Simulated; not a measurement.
# Ti3AlC2: other elements on the same sites, part 2 of 3

Aim: put other elements on the sites of Ti3AlC2 (Al → In), relax each crystal within the symmetry of the start, and see how size, gap and stability follow.

DFT PBEsol, scalar-relativistic, plane waves, PAW.

### Step 4. Rough relaxation on the coarse mesh (Ti3InC2)

The COD entry's cell or inner coordinates are ideal or old and differ from later refinements, so a difference from it is no clean test against experiment.

input.yaml reads:

```yaml
crystal:
  lattice:
    - [3.1071000789, 0.0, 0.0]
    - [-1.5535500395, 2.6908276005, 0.0]
    - [0.0, 0.0, 18.8462187608]
  atoms:
    - { symbol: Ti, position: [0.0, 0.0, 0.0] }
    - { symbol: Ti, position: [0.0, 0.0, 0.5] }
    - { symbol: Ti, position: [0.3333333333, 0.6666666667, 0.1268657554] }
    - { symbol: Ti, position: [0.6666666667, 0.3333333333, 0.6268657554] }
    - { symbol: Ti, position: [0.3333333333, 0.6666666667, 0.3731342446] }
    - { symbol: Ti, position: [0.6666666667, 0.3333333333, 0.8731342446] }
    - { symbol: In, position: [0.0, 0.0, 0.25] }
    - { symbol: In, position: [0.0, 0.0, 0.75] }
    - { symbol: C, position: [0.3333333333, 0.6666666667, 0.5691688808] }
    - { symbol: C, position: [0.6666666667, 0.3333333333, 0.0691688808] }
    - { symbol: C, position: [0.3333333333, 0.6666666667, 0.9308311192] }
    - { symbol: C, position: [0.6666666667, 0.3333333333, 0.4308311192] }
basis:
  ecutwfc: 420
kpoints:
  mp_grid: { grid: [6, 6, 1] }
hamiltonian:
  xc: pbesol
scf:
  occupations: { method: gaussian, width: 0.1 }
output:
  forces: true
  stress: true
  eigenvalues: true
relax:
  adjacent_minimum: "off"
  f_tol: 0.05
  max_steps: 60
  cell: { stress_tol: 0.5 }
```

Launch:

```
dft run input.yaml --threads 2 --pin off --max-ram 5120MiB --backend cpu --events-out ev --progress --plain --runs-dir out
```

The program printed:

```text
Warning: RAYON_NUM_THREADS=2 ignored (pool sized by the plan → 2); use --threads N
Engine: dft, x86_64-unknown-linux-gnu
Pseudopotentials: kind: paw
Pseudopotential: Ti, paw, valence charge 12, recommended cutoff 420 eV (normal), Ti.paw
Pseudopotential: In, paw, valence charge 13, recommended cutoff 420 eV (normal), In.paw
Pseudopotential: C, paw, valence charge 4, recommended cutoff 420 eV (normal), C.paw
Functional definition: PBEsol
  exchange = pbesol_x
  correlation = pbesol_c
Crystal: 12 atoms, lattice volume = 157.567 Å³
Basis set: ecut = 420 eV, 3063 PW (Γ), exchange–correlation on 48×48×256 points (8 copies of the dense FFT grid, shifted against one another)
Bands: 69, of which v1, the nominal top of the filled ones, is band 57 counted from 1 (56 counted from 0)
Symmetry: 24 space group operations
Space group: P63/mmc (ITA 194), of the structure as read, at distance tolerance 5.4e-5 Å
k-points: 7 of 36
Non-local potential: Ti, projectors of the file, l = 0: 3, l = 1: 2, l = 2: 3, l = 3: 1
Non-local potential: In, projectors of the file, l = 0: 2, l = 1: 2, l = 2: 2, l = 3: 2
Non-local potential: C, projectors of the file, l = 0: 2, l = 1: 2, l = 2: 1
PAW form: soft (Blöchl's): semilocal exchange-correlation on the pseudo side does not see the compensation charge
PAW frozen core: Ti, regenerated for the run's functional, and the local potential with it (the file was generated under x = pbe(κ = 0.804, μ = 0.2195149727645171), c = pbe(β = 0.06672455060314922))
PAW frozen core: In, regenerated for the run's functional, and the local potential with it (the file was generated under x = pbe(κ = 0.804, μ = 0.2195149727645171), c = pbe(β = 0.06672455060314922))
PAW frozen core: C, regenerated for the run's functional, and the local potential with it (the file was generated under x = pbe(κ = 0.804, μ = 0.2195149727645171), c = pbe(β = 0.06672455060314922))
PAW one-centre angular grid: Ti, 590 points (default); XC on 64 Gauss nodes
PAW one-centre angular grid: In, 590 points (default); XC on 64 Gauss nodes
PAW one-centre angular grid: C, 110 points (default); XC on 64 Gauss nodes
Initial density: superposition of atomic densities (neutral atoms: chi_scale 0, normalization atom), corrected by the library's trained network
Initial wavefunctions: pseudopotential atomic-orbital guess
Functional: x = pbesol(κ = 0.804, μ = 0.12345679012345678), c = pbesol(β = 0.046)
SCF iter   1: F=—  HF=-26890.827576 eV  |F-HF|=—  |Δ(HF+E_count)|=         —  Δρ=7.05e-3  dr2=1.58e-1  ethr=1.77e-3  ⟨swp⟩=5.1  Hψ=1848  notcnv=0  defer=1
preconditioner: auto → Kerker (q_TF=auto, 2.585 Å⁻¹)  [metal: Δε(μ)=0.055 eV  Ē_g=8.882 eV  σ=0.100 eV  W_gap=0.28  n_scr=56 (ndim 8)  ℏωp=24.0 eV  f_vac=0.000  D(μ)=5.78/eV (n_scr^D=56)]
SCF iter   2: F=—  HF=-26890.804888 eV  |F-HF|=—  |Δ(HF+E_count)|=   2.27e-2  Δρ=3.24e-3  dr2=5.65e-2  ethr=1.38e-4  ⟨swp⟩=2.0  Hψ=597  notcnv=0  defer=36
SCF iter   3: F=—  HF=-26890.797190 eV  |F-HF|=—  |Δ(HF+E_count)|=   7.70e-3  Δρ=5.58e-4  dr2=5.60e-3  ethr=4.95e-5  ⟨swp⟩=2.0  Hψ=546  notcnv=0  defer=36
SCF iter   4: F=—  HF=-26890.796551 eV  |F-HF|=—  |Δ(HF+E_count)|=   6.39e-4  Δρ=2.68e-4  dr2=6.74e-4  ethr=4.91e-6  ⟨swp⟩=2.0  Hψ=507  notcnv=0  defer=36
SCF iter   5: F=—  HF=-26890.796457 eV  |F-HF|=—  |Δ(HF+E_count)|=   9.36e-5  Δρ=1.33e-4  dr2=5.89e-5  ethr=5.91e-7  ⟨swp⟩=2.0  Hψ=557  notcnv=0  defer=36
SCF iter   6: F=—  HF=-26890.796588 eV  |F-HF|=—  |Δ(HF+E_count)|=   1.31e-4  Δρ=4.61e-5  dr2=3.95e-6  ethr=5.16e-8  ⟨swp⟩=2.0  Hψ=600  notcnv=0  defer=38
SCF iter   7: F=—  HF=-26890.796588 eV  |F-HF|=—  |Δ(HF+E_count)|=   4.16e-7  Δρ=1.03e-5  dr2=2.26e-7  ethr=3.46e-9  ⟨swp⟩=2.0  Hψ=602  notcnv=0  defer=38
SCF iter   8: F=-26890.796588 eV  HF=-26890.796588 eV  |F-HF|=2.26e-9  |Δ(HF+E_count)|=   1.66e-8  Δρ=1.85e-6  dr2=6.17e-9  ethr=8.77e-11  ⟨swp⟩=9.6  Hψ=1845  notcnv=0
SCF 1 converged in 8 iterations: F = -26890.796588 eV  dr2 = 6.17e-9
relax step   1: F+E_penalty+E_count = -26890.79658789 eV  Δ(F+E_penalty+E_count) = +0.000e0 eV  max|allowed force component| = 1.219e0 eV/Å  Δτ_max = 0.0000 Å  P = -3.418 GPa  Ω = 157.567 Å³  (8 SCF iters, dr2 threshold 1.00e-7 eV, accepted)
Crystal: 12 atoms, lattice volume = 161.926 Å³
Basis set: ecut = 420 eV, 3123 PW (Γ), exchange–correlation on 48×48×256 points (8 copies of the dense FFT grid, shifted against one another)
Initial density: handed on by an earlier stage of this run
Initial wavefunctions: those handed on with the density
SCF iter   1: F=—  HF=-26891.341267 eV  |F-HF|=—  |Δ(HF+E_count)|=         —  Δρ=2.72e-2  dr2=7.22e0  ethr=3.10e-3  ⟨swp⟩=10.6  Hψ=2123  notcnv=0
preconditioner: auto → Resta (q_TF=auto, 2.573 Å⁻¹)  ε∞=8.3  [insulator: Δε(μ)=0.203 eV  Ē_g=8.773 eV  σ=0.100 eV  W_gap=0.82  n_scr=56 (ndim 8)  ℏωp=23.7 eV  f_vac=0.000  D(μ)=3.86/eV (n_scr^D=12)  ε∞_Penn≈8.3]
SCF iter   2: F=—  HF=-26890.815514 eV  |F-HF|=—  |Δ(HF+E_count)|=   5.26e-1  Δρ=1.04e-2  dr2=8.62e-1  ethr=3.10e-3  ⟨swp⟩=2.4  Hψ=636  notcnv=0  defer=32
preconditioner: auto → Kerker (q_TF=auto, 2.573 Å⁻¹)  [metal: Δε(μ)=0.060 eV  Ē_g=8.840 eV  σ=0.100 eV  W_gap=0.33  n_scr=56 (ndim 8)  ℏωp=23.7 eV  f_vac=0.000  D(μ)=6.59/eV (n_scr^D=70)]
SCF iter   3: F=—  HF=-26890.744086 eV  |F-HF|=—  |Δ(HF+E_count)|=   7.14e-2  Δρ=2.34e-3  dr2=1.03e-2  ethr=7.56e-4  ⟨swp⟩=2.4  Hψ=569  notcnv=0  defer=35
SCF iter   4: F=—  HF=-26890.743021 eV  |F-HF|=—  |Δ(HF+E_count)|=   1.07e-3  Δρ=9.63e-4  dr2=1.80e-3  ethr=8.99e-6  ⟨swp⟩=2.1  Hψ=672  notcnv=0  defer=30
SCF iter   5: F=—  HF=-26890.742638 eV  |F-HF|=—  |Δ(HF+E_count)|=   3.82e-4  Δρ=2.13e-4  dr2=1.73e-4  ethr=1.58e-6  ⟨swp⟩=2.0  Hψ=599  notcnv=0  defer=30
SCF iter   6: F=—  HF=-26890.742773 eV  |F-HF|=—  |Δ(HF+E_count)|=   1.35e-4  Δρ=6.88e-5  dr2=1.89e-5  ethr=1.52e-7  ⟨swp⟩=2.0  Hψ=578  notcnv=0  defer=30
SCF iter   7: F=-26890.742769 eV  HF=-26890.742769 eV  |F-HF|=2.37e-7  |Δ(HF+E_count)|=   3.78e-6  Δρ=1.59e-5  dr2=4.89e-7  ethr=1.05e-9  ⟨swp⟩=10.7  Hψ=2279  notcnv=0
the search or the solves at the SCF's close seem to have found levels that the self-consistency loop had missed (the run counts 1). By its estimate they hold under 1e-12 electrons; where the run keeps them, the occupations were computed again with them
SCF 2 converged in 7 iterations: F = -26890.742769 eV  dr2 = 4.89e-7
relax step   2: F+E_penalty+E_count = -26890.74276904 eV  Δ(F+E_penalty+E_count) = +5.382e-2 eV  max|allowed force component| = 7.433e-1 eV/Å  Δτ_max = 0.1681 Å  P = -2.531 GPa  Ω = 161.926 Å³  energy of the carried Pulay correction = -3.863e-3 eV  (7 SCF iters, dr2 threshold 1.20e-6 eV, rejected (line search))
Crystal: 12 atoms, lattice volume = 157.469 Å³
iter 1 solved again at ethr=1.64e-3 eV; its pass at ethr=3.10e-3 eV (dr2=1.87e0 eV) is discarded
SCF iter   1: F=—  HF=-26891.140534 eV  |F-HF|=—  |Δ(HF+E_count)|=         —  Δρ=1.42e-2  dr2=1.88e0  ethr=1.64e-3  ⟨swp⟩=1.1  Hψ=2569  notcnv=0
preconditioner: auto → Resta (q_TF=auto, 2.585 Å⁻¹)  ε∞=8.2  [insulator: Δε(μ)=0.113 eV  Ē_g=8.967 eV  σ=0.100 eV  W_gap=0.56  n_scr=56 (ndim 8)  ℏωp=24.0 eV  f_vac=0.000  D(μ)=6.26/eV (n_scr^D=58)  ε∞_Penn≈8.2]
SCF iter   2: F=—  HF=-26891.004087 eV  |F-HF|=—  |Δ(HF+E_count)|=   1.36e-1  Δρ=5.48e-3  dr2=2.34e-1  ethr=1.64e-3  ⟨swp⟩=2.4  Hψ=662  notcnv=0  defer=4
preconditioner: auto → Kerker (q_TF=auto, 2.585 Å⁻¹)  [metal: Δε(μ)=0.016 eV  Ē_g=8.911 eV  σ=0.100 eV  W_gap=0.09  n_scr=56 (ndim 8)  ℏωp=24.0 eV  f_vac=0.000  D(μ)=6.71/eV (n_scr^D=70)]
SCF iter   3: F=—  HF=-26890.982573 eV  |F-HF|=—  |Δ(HF+E_count)|=   2.15e-2  Δρ=1.15e-3  dr2=2.59e-3  ethr=2.05e-4  ⟨swp⟩=1.1  Hψ=557  notcnv=0  defer=4
SCF iter   4: F=—  HF=-26890.982298 eV  |F-HF|=—  |Δ(HF+E_count)|=   2.75e-4  Δρ=3.43e-4  dr2=2.85e-4  ethr=2.27e-6  ⟨swp⟩=2.0  Hψ=575  notcnv=0  defer=4
SCF iter   5: F=—  HF=-26890.982230 eV  |F-HF|=—  |Δ(HF+E_count)|=   6.79e-5  Δρ=1.00e-4  dr2=3.24e-5  ethr=2.50e-7  ⟨swp⟩=2.1  Hψ=611  notcnv=0  defer=4
SCF iter   6: F=—  HF=-26890.982213 eV  |F-HF|=—  |Δ(HF+E_count)|=   1.71e-5  Δρ=3.68e-5  dr2=3.10e-6  ethr=2.84e-8  ⟨swp⟩=2.0  Hψ=581  notcnv=0  defer=4
SCF iter   7: F=—  HF=-26890.982333 eV  |F-HF|=—  |Δ(HF+E_count)|=   1.20e-4  Δρ=9.79e-6  dr2=2.31e-7  ethr=2.72e-9  ⟨swp⟩=2.0  Hψ=606  notcnv=0  defer=4
SCF iter   8: F=—  HF=-26890.982333 eV  |F-HF|=—  |Δ(HF+E_count)|=   3.45e-8  Δρ=2.19e-6  dr2=1.27e-8  ethr=2.02e-10  ⟨swp⟩=2.0  Hψ=583  notcnv=0  defer=4
SCF iter   9: F=-26890.982333 eV  HF=-26890.982333 eV  |F-HF|=6.55e-11  |Δ(HF+E_count)|=   1.35e-9  Δρ=4.40e-7  dr2=2.76e-10  ethr=1.05e-11  ⟨swp⟩=10.1  Hψ=1865  notcnv=0
SCF 3 converged in 9 iterations: F = -26890.982333 eV  dr2 = 2.76e-10
relax step   3: F+E_penalty+E_count = -26890.98233342 eV  Δ(F+E_penalty+E_count) = -1.857e-1 eV  max|allowed force component| = 8.956e-2 eV/Å  Δτ_max = 0.0824 Å  P = -0.712 GPa  Ω = 157.469 Å³  energy of the carried Pulay correction = +8.841e-5 eV  (9 SCF iters, accepted)
[... 12 lines left out ...]
relax step   4: F+E_penalty+E_count = -26890.98557130 eV  Δ(F+E_penalty+E_count) = -3.238e-3 eV  max|allowed force component| = 3.502e-2 eV/Å  Δτ_max = 0.0044 Å  P = +0.013 GPa  Ω = 156.782 Å³  energy of the carried Pulay correction = +7.071e-4 eV  (6 SCF iters, dr2 threshold 1.20e-6 eV, accepted)
Initial wavefunctions: pseudopotential atomic-orbital guess (no wavefunctions were taken with the density)
iter 1 solved again at ethr=1.19e-8 eV; its pass at ethr=3.10e-3 eV (dr2=1.35e-5 eV) is discarded
SCF iter   1: F=—  HF=-26890.984583 eV  |F-HF|=—  |Δ(HF+E_count)|=         —  Δρ=2.13e-5  dr2=1.19e-7  ethr=1.19e-8  ⟨swp⟩=3.7  Hψ=3035  notcnv=0
preconditioner: auto → Resta (q_TF=auto, 2.587 Å⁻¹)  ε∞=8.3  [insulator: Δε(μ)=0.135 eV  Ē_g=8.909 eV  σ=0.100 eV  W_gap=0.53  n_scr=56 (ndim 8)  ℏωp=24.1 eV  f_vac=0.000  D(μ)=7.58/eV (n_scr^D=82)  ε∞_Penn≈8.3]
SCF iter   2: F=—  HF=-26890.984722 eV  |F-HF|=—  |Δ(HF+E_count)|=   1.39e-4  Δρ=1.10e-5  dr2=2.50e-8  ethr=1.04e-10  ⟨swp⟩=2.0  Hψ=710  notcnv=0
iter 3 did not close the SCF: its close was put off for the readings that it lacked (scf_convergence_deferred on its scf_iter line)
SCF iter   3: F=-26890.984722 eV  HF=-26890.984722 eV  |F-HF|=8.95e-10  |Δ(HF+E_count)|=   3.72e-8  Δρ=2.02e-6  dr2=1.09e-9  ethr=2.19e-11  ⟨swp⟩=2.0  Hψ=603  notcnv=0
iter 4 did not close the SCF: its close was put off for the readings that it lacked (scf_convergence_deferred on its scf_iter line)
SCF iter   4: F=-26890.984722 eV  HF=-26890.984722 eV  |F-HF|=0.00e0  |Δ(HF+E_count)|=   1.08e-9  Δρ=1.47e-7  dr2=3.06e-11  ethr=1.00e-12  ⟨swp⟩=2.0  Hψ=634  notcnv=0
iter 5 did not close the SCF: its close was put off for the readings that it lacked (scf_convergence_deferred on its scf_iter line)
SCF iter   5: F=-26890.984722 eV  HF=-26890.984722 eV  |F-HF|=0.00e0  |Δ(HF+E_count)|=  7.28e-12  Δρ=4.80e-8  dr2=5.02e-12  ethr=1.00e-12  ⟨swp⟩=1.0  Hψ=483  notcnv=0
iter 6 did not close the SCF: its close was put off for the readings that it lacked (scf_convergence_deferred on its scf_iter line)
SCF iter   6: F=-26890.984722 eV  HF=-26890.984722 eV  |F-HF|=3.64e-12  |Δ(HF+E_count)|=  3.64e-12  Δρ=1.34e-8  dr2=3.37e-13  ethr=1.00e-12  ⟨swp⟩=1.0  Hψ=483  notcnv=0
SCF iter   7: F=-26890.984722 eV  HF=-26890.984722 eV  |F-HF|=3.64e-12  |Δ(HF+E_count)|=    0.00e0  Δρ=4.23e-9  dr2=3.34e-14  ethr=1.00e-12  ⟨swp⟩=1.4  Hψ=1037  notcnv=0
SCF 5 converged in 7 iterations: F = -26890.984722 eV  dr2 = 3.34e-14
relax step   5: F+E_penalty+E_count = -26890.98472222 eV  Δ(F+E_penalty+E_count) = +8.491e-4 eV  max|allowed force component| = 3.497e-2 eV/Å  Δτ_max = 0.0000 Å  P = +0.011 GPa  Ω = 156.782 Å³  stress off target by 3.54e-2 GPa  SCF on the basis re-selected at this cell (its energy is not comparable with the rows above)  (7 SCF iters)
basis re-selected at this cell: Δ(F+E_penalty+E_count) = +8.491e-4 eV, ΔP = -0.002 GPa vs the last step (what re-selecting the basis moved, of the pressure what is left beyond the Pulay correction that the steps carried, after the strain that the cell walked since its last selection, with what the two solves' SCF thresholds leave and, on support functions, any second-order correction that the steps lacked; it is no measure of the basis error at this ecutwfc). This SCF's stress stands 3.54e-2 GPa from its target on what of the cell is left free (relax.cell.stress_tol is 5.00e-1 GPa) and its largest allowed force component is 3.50e-2 eV/Å (relax.f_tol is 5.00e-2 eV/Å): within both
SCF converged after 7 iterations
Free energy (F): -26890.984722 eV
Harris-Foulkes:  -26890.984722 eV  (|F-HF|=3.64e-12)
Internal energy: -26890.946811 eV  (E = F + TS)
E sigma→0 (E₀):  -26890.965767 eV
Entropy (-TS):   -0.037911 eV (-3.159 meV/atom)
Fermi energy:    13.886847 eV
--- Per-component energies (eV) ---
  E_band       = -731.478159
  E_kinetic    = 2488.006954
  E_local      = -7125.711822  (includes V_loc(G=0)·N_el)
  E_nonlocal   = 886.621517
  E_hartree    = 2923.553436
  E_xc         = -1211.134202
  E_vxc        = -1183.621219  (∫ρ·V_xc dr)
  E_paw        = -14676.371844  (= ΣΔE_a)
  E_vpaw       = -1643.881257  (= ΣTr[D̂ρ^β])
  E_aug_tail   = 0.000801  (compensation charges beyond the density's cutoff)
  E_ewald      = -10177.304164
  E_core_change = 1.392513  (= ΣΔE_core)
  E_smearing   = -0.037911  (= −TS)
  E_closure    = 0.000000  (closes the sum)
  Σ components = -26890.984722   (vs F -26890.984722, Δ=0.00e0)
--- Forces (eV/Å), atoms counted from 1 ---
  atom   1  Ti     0.00000000     0.00000000     0.00000000
  atom   2  Ti    -0.00000000     0.00000000     0.00000000
  atom   3  Ti    -0.00000000     0.00000000    -0.00750010
  atom   4  Ti     0.00000000    -0.00000000    -0.00750010
  atom   5  Ti    -0.00000000     0.00000000     0.00750010
  atom   6  Ti     0.00000000    -0.00000000     0.00750010
  atom   7  In     0.00000000    -0.00000000    -0.00000000
  atom   8  In    -0.00000000     0.00000000     0.00000000
  atom   9  C     -0.00000000     0.00000000     0.03497250
  atom  10  C      0.00000000    -0.00000000     0.03497250
  atom  11  C     -0.00000000     0.00000000    -0.03497250
  atom  12  C      0.00000000    -0.00000000    -0.03497250
  max |Σ_I F_I| component: 1.62e-16 eV/Å
--- Stress (GPa, compression-positive) ---
       -0.001423      -0.000000       0.000000
       -0.000000      -0.001423       0.000000
        0.000000       0.000000       0.035407
  P = ⅓ Tr σ = 0.0109 GPa (0.109 kbar)
--- Band table (eV; the first three rows and the last of 7) ---
  k-point 0: bands = ["-42.4326", "-42.4325", "-42.4086", "-42.4086", "-42.3223", "-42.3223", "-19.0929", "-19.0918", "-18.8813", "-18.8792", "-18.6302", "-18.6302", "-18.6302", "-18.6302", "-18.6158", "-18.6158", "-18.6158", "-18.6158", "-18.5896", "-18.5886", "-18.5400", "-18.5400", "-18.5400", "-18.5400", "-0.2226", "-0.2220", "-0.1743", "-0.1743", "-0.1743", "-0.1743", "0.1967", "0.1967", "0.1968", "0.1968", "2.1325", "2.1700", "3.5220", "3.6755", "5.3492", "5.6141", "8.2833", "8.7904", "10.4095", "11.0488", "11.0488", "11.0561", "11.0561", "11.4704", "11.7556", "12.2822", "12.2822", "12.3003", "12.3003", "12.5325", "14.5134", "14.5134", "14.5150", "14.5150", "14.7176", "14.7589", "15.6610", "15.6610", "15.6642", "15.6642", "15.6674", "15.6674", "15.7014", "15.7014", "16.7602"]
  k-point 1: bands = ["-42.4175", "-42.4175", "-42.3979", "-42.3978", "-42.3158", "-42.3158", "-19.0590", "-19.0582", "-18.8909", "-18.8894", "-18.7254", "-18.7250", "-18.7078", "-18.7075", "-18.6610", "-18.6610", "-18.6355", "-18.6354", "-18.6032", "-18.6029", "-18.5794", "-18.5791", "-18.5484", "-18.5484", "-0.2469", "-0.2469", "-0.0942", "-0.0939", "-0.0478", "-0.0478", "0.0991", "0.0996", "0.1773", "0.1773", "2.5879", "2.6179", "3.7776", "3.8633", "5.8945", "6.0270", "8.8796", "9.2691", "9.9949", "10.5519", "10.9725", "11.2099", "11.2149", "11.3895", "11.4985", "11.7359", "12.1836", "12.1932", "12.3407", "12.6682", "13.8587", "13.8750", "14.5267", "14.8512", "14.8512", "14.8755", "14.9080", "15.1438", "15.5131", "15.5701", "15.7792", "15.9439", "15.9690", "16.0074", "16.8218"]
  k-point 2: bands = ["-42.3859", "-42.3858", "-42.3763", "-42.3762", "-42.3041", "-42.3041", "-19.0122", "-19.0122", "-18.9694", "-18.9689", "-18.8740", "-18.8737", "-18.8373", "-18.8364", "-18.7174", "-18.7173", "-18.6899", "-18.6895", "-18.6746", "-18.6745", "-18.6043", "-18.6043", "-18.5700", "-18.5700", "-0.3766", "-0.3766", "-0.0810", "-0.0808", "0.1236", "0.1236", "0.1384", "0.1384", "0.2155", "0.2155", "3.5883", "3.5981", "4.1576", "4.1720", "7.5420", "7.6086", "9.2583", "9.5168", "10.0317", "10.2925", "10.4390", "10.7328", "11.2539", "11.2593", "11.4717", "11.5541", "12.1284", "12.1408", "12.6810", "12.7691", "12.8338", "12.9468", "13.6968", "13.8189", "15.1849", "15.5023", "15.7622", "15.7962", "15.8532", "15.9646", "16.0931", "16.2929", "16.4719", "16.4980", "16.6322"]
  k-point 6: bands = ["-42.3600", "-42.3600", "-42.3600", "-42.3600", "-42.2973", "-42.2973", "-18.9498", "-18.9495", "-18.9485", "-18.9485", "-18.9485", "-18.9485", "-18.8502", "-18.8502", "-18.8502", "-18.8502", "-18.8354", "-18.8349", "-18.6769", "-18.6769", "-18.6769", "-18.6769", "-18.6172", "-18.6170", "-0.0513", "-0.0513", "-0.0504", "-0.0504", "-0.0119", "-0.0119", "0.0088", "0.0088", "0.1798", "0.1798", "4.4015", "4.4015", "4.4018", "4.4018", "9.5246", "9.5317", "10.2162", "10.2162", "10.2723", "10.2723", "10.6605", "10.7042", "11.2483", "11.2483", "11.3454", "11.4044", "11.4072", "11.4072", "12.8164", "12.8164", "13.0646", "13.0646", "13.1036", "13.1728", "14.4833", "14.4833", "15.3431", "15.6429", "15.8181", "15.8181", "16.0098", "16.0098", "16.3527", "16.7998", "16.7998"]
--- Relaxed structure (4 steps of the walk, 3 accepted, 1 SCFs on fresh bases) ---
  F+E_penalty+E_count = -26890.98472222 eV   max|allowed force component| = 3.497e-2 eV/Å   (the final SCF, on the basis selected at the relaxed cell)
  cell:  # Å, volume = 156.7820 Å³
    - [3.097894294869587, 2.8782118989896992e-11, -1.1628443481468447e-19]
    - [-1.5489471474597192, 2.682855157581552, 5.81422174082777e-20]
    - [-7.053271028656676e-19, -1.120018033471345e-33, 18.863938619414775]
  atoms:
    - { symbol: Ti, position: [8.214603829358185e-35, 1.2426022295482316e-34, 2.725115976959305e-35] }
    - { symbol: Ti, position: [-4.81482486096809e-35, -4.274551669590185e-35, 0.49999999999999983] }
    - { symbol: Ti, position: [0.33333333333333326, 0.6666666666666666, 0.1226562633837483] }
    - { symbol: Ti, position: [0.6666666666666665, 0.3333333333333333, 0.622656263383748] }
    - { symbol: Ti, position: [0.33333333333333326, 0.6666666666666666, 0.37734373661625153] }
    - { symbol: Ti, position: [0.6666666666666665, 0.3333333333333333, 0.8773437366162513] }
    - { symbol: In, position: [-1.7092628256436718e-33, 1.24260222974249e-34, 0.24999999999999992] }
    - { symbol: In, position: [2.1666711874356403e-33, 2.1969207416269986e-34, 0.7499999999999998] }
    - { symbol: C, position: [0.33333333333333326, 0.6666666666666666, 0.5674636683023475] }
    - { symbol: C, position: [0.6666666666666665, 0.3333333333333333, 0.06746366830234765] }
    - { symbol: C, position: [0.33333333333333326, 0.6666666666666666, 0.9325363316976519] }
    - { symbol: C, position: [0.6666666666666665, 0.3333333333333333, 0.4325363316976522] }
```

It took 39 s on 2 threads of Intel Xeon at 2.50GHz (Skylake/Cascade Lake), shared host; peak memory 0.57 GiB.

Relaxation path:

| step | E - E(step 1) (eV/cell) | largest force component (eV/Å) | pressure (GPa) | volume (Å³) |
| --- | --- | --- | --- | --- |
| 1 | 0.0000 | 1.2185 | -3.42 | 157.57 |
| 2 | 0.0538 | 0.7433 | -2.53 | 161.93 |
| 3 | -0.1857 | 0.0896 | -0.71 | 157.47 |
| 4 | -0.1890 | 0.0350 | 0.01 | 156.78 |
| 5 | -0.1881 | 0.0350 | 0.01 | 156.78 |

Step 1 is the start. Step 5 repeats the geometry before it on a plane-wave basis chosen anew for that cell, so its energy need not be comparable with the rows above. Step 2 was tried and not accepted.

|  | before | after | change |
| --- | --- | --- | --- |
| a (Å) | 3.107 | 3.098 | -0.3 % |
| b (Å) | 3.107 | 3.098 | -0.3 % |
| c (Å) | 18.846 | 18.864 | +0.1 % |
| volume (Å³/atom) | 13.13 | 13.07 | -0.5 % |
| shortest distance (Å) | 2.098 | 2.070 | -1.3 % |
| space group (0.01 Å) | P6_3/mmc | P6_3/mmc | same |

The run keeps the 24 symmetry operations of the start, so it could not have lowered the symmetry.

(Continued in part 3 of 3.)
